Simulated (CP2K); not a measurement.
Runs of CP2K 2026.2 on HfTeS. It takes space group P3m1 (No. 156, trigonal). The conventional cell has a = 3.815 Å, b = 3.815 Å, c = 6.606 Å, α = 90.00°, β = 90.00°, γ = 120.00°. Hf (site symmetry 3m) is surrounded by 3 S at 2.54 Å and 3 Te at 2.89 Å. Around Te (site symmetry 3m) lie 3 Hf at 2.89 Å. Around S (site symmetry 3m) lie 3 Hf at 2.54 Å. The cell comes from a database or a generator and needn't be the stable form of this composition.

```tsv
task	level	potentials or basis	cell	k mesh	smearing	EPS_DEFAULT	k points reduced by the point group	NGRIDS	points a segment of the path (NPOINTS)	bands added on the path	gap on the mesh (eV)	pressure (GPa)	largest force (eV/Å)
band structure	TASK	POTENTIAL_UZH Hf GTH-SCAN-q12, Te GTH-SCAN-q6, S GTH-SCAN-q6; TZVP-MOLOPT-SCAN-GTH basis	as given	8 × 8 × 4	fermi-dirac 0.01 eV	1.0E-9	yes	5	6	4	0.55	(a)	0.39
band structure	SCAN	POTENTIAL_UZH Hf GTH-SCAN-q12, Te GTH-SCAN-q6, S GTH-SCAN-q6; TZVP-MOLOPT-SCAN-GTH basis	as given	8 × 8 × 4	fermi-dirac 0.1 eV	1.0E-9	yes	5	6	4	0.19	(b)	0.15
band structure	LDA	GTH_POTENTIALS Hf GTH-PADE-q12, Te GTH-PADE-q6, S GTH-PADE-q6; TZVP-MOLOPT-PBE-GTH basis	as given	8 × 8 × 4	fermi-dirac 0.05 eV	1.0E-10	yes	5	8	6	none	-6.8	0.20
band structure	r2SCAN	POTENTIAL_UZH Hf GTH-SCAN-q12, Te GTH-SCAN-q6, S GTH-SCAN-q6; TZVP-MOLOPT-SCAN-GTH basis	as given	8 × 8 × 4	fermi-dirac 0.1 eV	1.0E-9	yes	4	10	4	0.20	-1.0	0.15
band structure	LDA	GTH_POTENTIALS Hf GTH-PADE-q12, Te GTH-PADE-q6, S GTH-PADE-q6; TZVP-MOLOPT-PBE-GTH basis	as given	8 × 8 × 4	fermi-dirac 0.0259 eV	1.0E-9	yes	4	6	6	none	-6.8	0.20
band structure	r2SCAN	POTENTIAL_UZH Hf GTH-SCAN-q12, Te GTH-SCAN-q6, S GTH-SCAN-q6; TZVP-MOLOPT-SCAN-GTH basis	as given	8 × 8 × 4	fermi-dirac 0.0259 eV	1.0E-9	yes	4	8	4	0.18	-1.0	0.19
relaxation of cell and atoms	LDA	GTH_POTENTIALS Hf GTH-PADE-q12, Te GTH-PADE-q6, S GTH-PADE-q6; TZVP-MOLOPT-PBE-GTH basis	relaxed	6 × 6 × 3	fermi-dirac 0.05 eV	1.0E-9	-	4	-	-	none	-0.1	0.19
```

Alike in all rows: no spin polarisation.

Question: Fill in the values left out.

Answer: (a) 3.7; (b) -1.3.

Caveats: the basis of atomic orbitals isn't converged, which shifts pressures, moduli and gaps; spin-orbit coupling is left out, which moves the levels of the heavy elements (some runs); the potentials were made for another functional, which shifts forces and pressure (some runs); more than 0.5 GPa of stress was left at the end, so the final cell isn't listed (some runs).

A k mesh can miss the band edges, and the runs leave out spin-orbit coupling on Hf, Te.

A gap of «none» marks a metal or a gap under the smearing width.

Not every run made on this cell is shown here.

Wall times with 3 atoms in the input: LDA band structure (2 runs), 18 to 39 s each on 1 to 2 threads; r2SCAN band structure (2 runs), 30 to 64 s each on 1 to 2 threads; TASK band structure, 74 s on one thread; SCAN band structure, 1.9 min on one thread; LDA cell relaxation, 10 min on one thread. They ran on various Arm Neoverse and Intel Xeon processors. Launch command of the longest: `OMP_NUM_THREADS=1 cp2k.psmp -i hftes_vcrelax.inp -o hftes_vcrelax.out`. Each time covers all that its run computed. The hosts were shared, so the times are rough.
